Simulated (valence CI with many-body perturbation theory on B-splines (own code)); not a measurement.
# Fe³⁺: smaller orbital sets

Aim: see how the low levels and the ionisation energy of Fe³⁺ respond to the size of the orbital set, and what each run costs. A reference run comes first.

The numbers are computed with an in-house CI+MBPT code version 3 (configuration interaction of the valence electrons, many-body perturbation theory for a frozen closed Dirac-Fock core, no-pair Dirac Hamiltonian, B-spline basis), except any that are marked as measured or tabulated.

**The experiment to reproduce.**

NIST reports: ionisation energy of Fe³⁺ 54.91 ± 0.04 eV.

The runs below are set against these values where they give the same quantity.

### Step 1. Starting point

- element: iron (Z = 26, A = 56)
- charge: +3
- frozen core: [Ar]
- start configuration of the valence electrons: 3d5
- nuclear rms radius: 3.7377 fm

### Step 2. The reference run

Input settings:

```ini
atom Fe  Z=26  mass_number=56  rms_radius_fm=3.7377
core [Ar]
valence 3d5
avg = 1
basis = M
breit = 1
cap = 20000
capref = 1200
cscale = 1
de = 0.0
dress = 0
eps = 2e-08
h = 0.27
hh = 1
l2 = 3
lcore = 6
maxit = 60
n2 = 5
natural = 1
nlev = 30
nno = [4, 4, 5, 4, 3, 1]
nroot = 26
nsp = [3, 3, 3, 2, 1, 0]
pt2 = 1
qed = 1
rpa = 1
s1 = 1
s2 = 1
s3 = 1
screen = 1
tol = 2e-05
```

Started as:

```
$ python run_cv.py task.json out
```

task.json holds these settings and those of the later runs, which follow in the same process.

Standard output:

```text
rmax 17.7 intervals 65 orbitals 59 references ['3d5', '3d4 4s', '3d4 4p'] scf 7
2J=0 par=0 roots 2 ref 19 generators 8 cand 5617/13018 P 1039/1997 nnz 0 it 6
2J=0 par=0 roots 2 ref 19 generators 32 cand 18055/45646 P 3751/9004 nnz 6.5e+06 it 7
   second order: generators 49 cand 28107/70841 e2 -0.00013 -0.00007
2J=2 par=0 roots 2 ref 43 generators 9 cand 5837/35930 P 381/1993 nnz 0 it 5
2J=2 par=0 roots 2 ref 43 generators 31 cand 16591/112598 P 1762/9999 nnz 1.5e+07 it 7
   second order: generators 44 cand 28967/204533 e2 -0.00068 -0.00036
2J=4 par=0 roots 2 ref 61 generators 9 cand 5918/52315 P 272/2000 nnz 0 it 9
2J=4 par=0 roots 2 ref 61 generators 33 cand 16810/164680 P 1359/10000 nnz 1.8e+07 it 13
   second order: generators 46 cand 25385/272767 e2 -0.00144 -0.00079
reference levels 556, estimated 37, window 73527 1/cm; series limit 344054, core excitation 384278
2J=5 par=0 roots 10 ref 81 generators 5 cand 3238/42529 P 325/3980 nnz 3.6e+06 it 8
2J=5 par=0 roots 10 ref 81 generators 26 cand 40674/1493402 P 1539/19997 nnz 7.7e+07 it 12
   second order: generators 190 cand 128861/5001956 e2 -0.00384 -0.00157
2J=7 par=0 roots 7 ref 72 generators 3 cand 3237/45036 P 257/3960 nnz 4.1e+06 it 9
2J=7 par=0 roots 7 ref 72 generators 13 cand 21533/812119 P 1292/19995 nnz 8.6e+07 it 11
   second order: generators 133 cand 118377/5134894 e2 -0.00331 -0.00237
2J=11 par=0 roots 3 ref 35 generators 3 cand 2892/33722 P 356/3996 nnz 4.1e+06 it 6
2J=11 par=0 roots 3 ref 35 generators 13 cand 22337/805631 P 1718/19996 nnz 8.3e+07 it 9
   second order: generators 123 cand 114246/4408729 e2 -0.00167 -0.00138
2J=9 par=0 roots 5 ref 56 generators 3 cand 3116/41469 P 299/3990 nnz 4.2e+06 it 9
2J=9 par=0 roots 5 ref 56 generators 21 cand 34193/1335060 P 1392/19995 nnz 8.7e+07 it 9
   second order: generators 141 cand 117080/5096430 e2 -0.00269 -0.00194
2J=3 par=0 roots 6 ref 67 generators 3 cand 3205/32867 P 326/3974 nnz 4e+06 it 10
2J=3 par=0 roots 6 ref 67 generators 18 cand 26806/710411 P 1782/19993 nnz 8e+07 it 12
   second order: generators 140 cand 116438/3519317 e2 -0.00248 -0.00159
2J=1 par=0 roots 4 ref 39 generators 3 cand 2953/17002 P 568/3990 nnz 3.7e+06 it 9
2J=1 par=0 roots 4 ref 39 generators 17 cand 23077/328323 P 2778/19986 nnz 5.4e+07 it 10
   second order: generators 128 cand 111541/1862947 e2 -0.00168 -0.00087
2J=13 par=0 roots 1 ref 18 generators 1 cand 2191/23686 P 438/3987 nnz 4.8e+06 it 4
2J=13 par=0 roots 1 ref 18 generators 12 cand 30995/871309 P 1781/19995 nnz 7.2e+07 it 7
   second order: generators 60 cand 97980/3369958 e2 -0.00081 -0.00081
left out: unestimated 117536, estimated 107491, shifts from estimates -386 to 652
```

It took 4.3 min on 1 thread of Arm Neoverse N1, shared host; peak memory 1.5 GiB.

In the log, the blocks before «reference levels» are the next ion; each later block is one J and parity (par 1 is odd): roots sought, reference size, generators, candidates and the variational space P (configurations/state functions), Hamiltonian entries, Davidson iterations; e2 is the second-order remainder in hartree. Σ1, Σ2 and Σ3 are the one-, two- and three-electron terms by which the core's correlation enters. In the settings nsp and nno count spectroscopic and correlating orbitals by l, and s1, s2, s3 switch or scale the Σ terms.

Levels from the run's result record, above the lowest; ° marks odd parity; each level is named by its leading configuration and LS term. The first 14 of 35 are listed.

```tsv
#	level	configuration weight	term weight	energy (cm⁻¹)	g	lifetime (s)	NIST (cm⁻¹)
0	3d5 ⁶S 5/2	0.99	1.00	0.0	2.001	-	0.0
1	3d5 ⁴G 11/2	0.99	1.00	31334	1.273	-	32246
2	3d5 ⁴G 9/2	0.99	1.00	31378	1.172	-	-
3	3d5 ⁴G 5/2	0.99	1.00	31386	0.571	1.75e+02	-
4	3d5 ⁴G 7/2	0.99	1.00	31392	0.984	2.22e+03	-
5	3d5 ⁴P 5/2	0.99	0.94	35368	1.587	8.01e-01	35254
6	3d5 ⁴P 3/2	0.99	0.96	35445	1.712	1.23e+00	35333
7	3d5 ⁴P 1/2	0.99	0.99	35520	2.633	2.78e+04	35407
8	3d5 ⁴D 7/2	0.99	1.00	38400	1.428	-	38779
9	3d5 ⁴D 1/2	0.99	0.99	38508	0.034	-	38897
10	3d5 ⁴D 3/2	0.99	0.96	38567	1.221	1.23e+01	-
11	3d5 ⁴D 5/2	0.99	0.95	38570	1.383	1.20e+01	-
12	3d5 ²I 11/2	0.99	0.99	45227	0.924	-	-
13	3d5 ²I 13/2	0.99	1.00	45232	1.077	2.79e+03	-
```

### Step 3. Changed: basis S; spectroscopic orbitals by l [3, 3, 2, 2, 0]; correlating orbitals by l [3, 3, 3, 3, 1]

Settings: those of step 2 with these lines changed.

```diff
@@ -4,3 +4,3 @@
 avg = 1
-basis = M
+basis = S
 breit = 1
@@ -20,5 +20,5 @@
 nlev = 30
-nno = [4, 4, 5, 4, 3, 1]
+nno = [3, 3, 3, 3, 1]
 nroot = 26
-nsp = [3, 3, 3, 2, 1, 0]
+nsp = [3, 3, 2, 2, 0]
 pt2 = 1
```

Standard output:

```text
rmax 17.7 intervals 65 orbitals 40 references ['3d5', '3d4 4s', '3d4 4p'] scf 7
2J=0 par=0 roots 2 ref 19 generators 8 cand 2635/5875 P 1018/2000 nnz 0 it 6
2J=0 par=0 roots 2 ref 19 generators 26 cand 6055/14190 P 2110/4763 nnz 2.1e+06 it 7
   second order: generators 46 cand 12065/27395 e2 -0.00009 -0.00004
2J=2 par=0 roots 2 ref 43 generators 9 cand 2707/15926 P 414/1999 nnz 0 it 5
2J=2 par=0 roots 2 ref 43 generators 22 cand 5632/36400 P 1732/9998 nnz 1.1e+07 it 8
   second order: generators 44 cand 11433/70567 e2 -0.00016 -0.00007
2J=4 par=0 roots 2 ref 61 generators 9 cand 2738/22659 P 309/1994 nnz 0 it 8
2J=4 par=0 roots 2 ref 61 generators 26 cand 6402/59666 P 1281/9991 nnz 1.3e+07 it 13
   second order: generators 44 cand 10740/98547 e2 -0.00033 -0.00014
reference levels 556, estimated 37, window 74460 1/cm; series limit 338102, core excitation 384278
2J=5 par=0 roots 10 ref 81 generators 5 cand 1402/16544 P 330/3999 nnz 3.6e+06 it 9
2J=5 par=0 roots 10 ref 81 generators 51 cand 25214/832582 P 1544/19999 nnz 5.9e+07 it 10
   second order: generators 170 cand 43537/1424436 e2 -0.00178 -0.00053
2J=11 par=0 roots 3 ref 35 generators 3 cand 1164/10529 P 415/3996 nnz 4e+06 it 7
2J=11 par=0 roots 3 ref 35 generators 18 cand 13757/417699 P 1596/19980 nnz 4.9e+07 it 9
   second order: generators 98 cand 36596/1023947 e2 -0.00070 -0.00052
2J=7 par=0 roots 7 ref 72 generators 3 cand 1402/16833 P 276/3994 nnz 4.1e+06 it 10
2J=7 par=0 roots 7 ref 72 generators 34 cand 20938/764237 P 1395/19910 nnz 6.4e+07 it 10
   second order: generators 108 cand 38041/1324310 e2 -0.00128 -0.00072
2J=9 par=0 roots 5 ref 56 generators 3 cand 1319/14487 P 326/3991 nnz 4e+06 it 7
2J=9 par=0 roots 5 ref 56 generators 33 cand 21615/753269 P 1457/19902 nnz 5.8e+07 it 9
   second order: generators 123 cand 41443/1379606 e2 -0.00111 -0.00063
2J=3 par=0 roots 6 ref 67 generators 3 cand 1376/12857 P 384/3989 nnz 3.7e+06 it 10
2J=3 par=0 roots 6 ref 67 generators 34 cand 21597/570258 P 1678/19994 nnz 4.9e+07 it 12
   second order: generators 132 cand 40354/1023705 e2 -0.00128 -0.00067
2J=1 par=0 roots 4 ref 39 generators 3 cand 1162/6099 P 637/3995 nnz 3.5e+06 it 9
2J=1 par=0 roots 4 ref 39 generators 29 cand 17574/254921 P 2223/19992 nnz 3.3e+07 it 10
   second order: generators 109 cand 37433/520566 e2 -0.00079 -0.00037
2J=13 par=0 roots 1 ref 18 generators 1 cand 807/6192 P 511/3998 nnz 4.4e+06 it 5
2J=13 par=0 roots 1 ref 18 generators 16 cand 16765/375038 P 1296/14840 nnz 2.6e+07 it 7
   second order: generators 49 cand 32357/786185 e2 -0.00040 -0.00040
left out: unestimated 118890, estimated 108791, shifts from estimates -112 to 202
```

Run time: 2.5 min. Hardware: 1 thread of Arm Neoverse N1, shared host; peak memory 1.5 GiB.

Shifts against the reference run (cm⁻¹), for levels that keep their label and place:

| level | energy (cm⁻¹) | shift |
| --- | --- | --- |
| 3d5 ⁴G 11/2 | 31548 | +214 |
| 3d5 ⁴G 9/2 | 31589 | +211 |
| 3d5 ⁴G 5/2 | 31595 | +209 |
| 3d5 ⁴G 7/2 | 31602 | +210 |
| 3d5 ⁴P 5/2 | 35745 | +377 |
| 3d5 ⁴P 3/2 | 35823 | +378 |
| 3d5 ⁴P 1/2 | 35905 | +385 |
| 3d5 ⁴D 7/2 | 38748 | +347 |

The ionisation energy moves by -0.178 eV.

### Step 4. Changed: basis S; spectroscopic orbitals by l [3, 3, 2, 2, 0]; correlating orbitals by l [2, 2, 2, 2, 0]

Settings: those of step 3 with these lines changed.

```diff
@@ -20,3 +20,3 @@
 nlev = 30
-nno = [3, 3, 3, 3, 1]
+nno = [2, 2, 2, 2, 0]
 nroot = 26
```

Standard output:

```text
rmax 17.7 intervals 65 orbitals 31 references ['3d5', '3d4 4s', '3d4 4p'] scf 7
2J=0 par=0 roots 2 ref 19 generators 8 cand 1606/3530 P 753/1456 nnz 0 it 6
2J=0 par=0 roots 2 ref 19 generators 24 cand 3507/7944 P 1406/3072 nnz 9.9e+05 it 6
   second order: generators 40 cand 5746/12296 e2 -0.00004 -0.00002
2J=2 par=0 roots 2 ref 43 generators 9 cand 1645/9487 P 428/2000 nnz 0 it 6
2J=2 par=0 roots 2 ref 43 generators 22 cand 3270/20323 P 1216/6740 nnz 5.6e+06 it 7
   second order: generators 41 cand 5843/32599 e2 -0.00008 -0.00003
2J=4 par=0 roots 2 ref 61 generators 9 cand 1665/13403 P 318/2000 nnz 0 it 8
2J=4 par=0 roots 2 ref 61 generators 23 cand 3582/31773 P 1167/8907 nnz 1e+07 it 13
   second order: generators 43 cand 5529/46980 e2 -0.00010 -0.00004
reference levels 556, estimated 37, window 76254 1/cm; series limit 338033, core excitation 384278
2J=5 par=0 roots 10 ref 81 generators 5 cand 759/8673 P 357/3984 nnz 3.5e+06 it 9
2J=5 par=0 roots 10 ref 81 generators 50 cand 12938/402313 P 1354/19980 nnz 4.2e+07 it 10
   second order: generators 143 cand 20832/600063 e2 -0.00079 -0.00023
2J=11 par=0 roots 3 ref 35 generators 3 cand 561/4737 P 448/3993 nnz 4e+06 it 5
2J=11 par=0 roots 3 ref 35 generators 31 cand 10554/258582 P 1379/18899 nnz 3.6e+07 it 8
   second order: generators 81 cand 16939/417222 e2 -0.00030 -0.00021
2J=9 par=0 roots 5 ref 56 generators 3 cand 688/7165 P 348/3974 nnz 4e+06 it 8
2J=9 par=0 roots 5 ref 56 generators 35 cand 10993/345082 P 1291/19984 nnz 4.3e+07 it 11
   second order: generators 96 cand 18825/538287 e2 -0.00045 -0.00025
2J=7 par=0 roots 7 ref 72 generators 3 cand 759/8678 P 288/4000 nnz 4.2e+06 it 9
2J=7 par=0 roots 7 ref 72 generators 34 cand 10655/330567 P 1226/19992 nnz 4.6e+07 it 11
   second order: generators 94 cand 18916/588788 e2 -0.00054 -0.00030
2J=3 par=0 roots 6 ref 67 generators 3 cand 741/6603 P 398/3997 nnz 3.7e+06 it 12
2J=3 par=0 roots 6 ref 67 generators 37 cand 11136/274874 P 1491/20000 nnz 3.7e+07 it 14
   second order: generators 106 cand 19157/444693 e2 -0.00052 -0.00028
2J=1 par=0 roots 4 ref 39 generators 3 cand 531/2629 P 676/3995 nnz 3.5e+06 it 7
2J=1 par=0 roots 4 ref 39 generators 33 cand 9413/127681 P 1987/19996 nnz 3.2e+07 it 11
   second order: generators 92 cand 17931/232033 e2 -0.00028 -0.00012
2J=13 par=0 roots 1 ref 18 generators 2 cand 1677/27468 P 505/3997 nnz 3.5e+06 it 5
2J=13 par=0 roots 1 ref 18 generators 15 cand 9227/184222 P 889/9575 nnz 1.1e+07 it 6
   second order: generators 37 cand 14747/298438 e2 -0.00020 -0.00020
left out: unestimated 121466, estimated 111320, shifts from estimates -122 to 17
```

Wall time 1.8 min (1 thread of Arm Neoverse N1, shared host); peak memory 1.5 GiB.

Shifts against the reference run (cm⁻¹), for levels that keep their label and place:

| level | energy (cm⁻¹) | shift |
| --- | --- | --- |
| 3d5 ⁴G 11/2 | 32400 | +1066 |
| 3d5 ⁴G 9/2 | 32443 | +1065 |
| 3d5 ⁴G 5/2 | 32450 | +1064 |
| 3d5 ⁴G 7/2 | 32455 | +1063 |
| 3d5 ⁴P 5/2 | 36343 | +974 |
| 3d5 ⁴P 3/2 | 36415 | +969 |
| 3d5 ⁴P 1/2 | 36484 | +964 |
| 3d5 ⁴D 7/2 | 39810 | +1410 |

The ionisation energy moves by -0.187 eV.

### Step 5. Results

```tsv
run	outcome	ionisation energy (eV)	its shift (eV)	mean size of level shifts (cm⁻¹)	time
reference	converged	53.6979	0	0	4.3 min
basis S; spectroscopic orbitals by l [3, 3, 2, 2, 0]; correlating orbitals by l [3, 3, 3, 3, 1]	converged	53.5198	-0.178	297	2.5 min
basis S; spectroscopic orbitals by l [3, 3, 2, 2, 0]; correlating orbitals by l [2, 2, 2, 2, 0]	converged	53.5111	-0.187	1207	1.8 min
NIST (measured)	-	54.91	-	-	-
```

What this shows: The ionisation energy reacts most to «basis S; spectroscopic orbitals by l [3, 3, 2, 2, 0]; correlating orbitals by l [2, 2, 2, 2, 0]» (-0.187 eV) and least to «basis S; spectroscopic orbitals by l [3, 3, 2, 2, 0]; correlating orbitals by l [3, 3, 3, 3, 1]» (-0.178 eV). The reference run itself stands -1.21 eV from the NIST entry (uncertainty 0.04 eV). The quickest altered run takes 41 % of the reference time, which also holds the start-up, and shifts the levels by 1207 cm⁻¹ on average. Cautions: intervals between levels of different J carry noise of about a tenth of the second-order remainder, tens of cm⁻¹ or more; open d shell: different configurations can be misplaced against each other by 1000 to 8000 cm⁻¹; by estimate terms of an open d or f shell hold to a few per cent; only levels of one parity were solved.
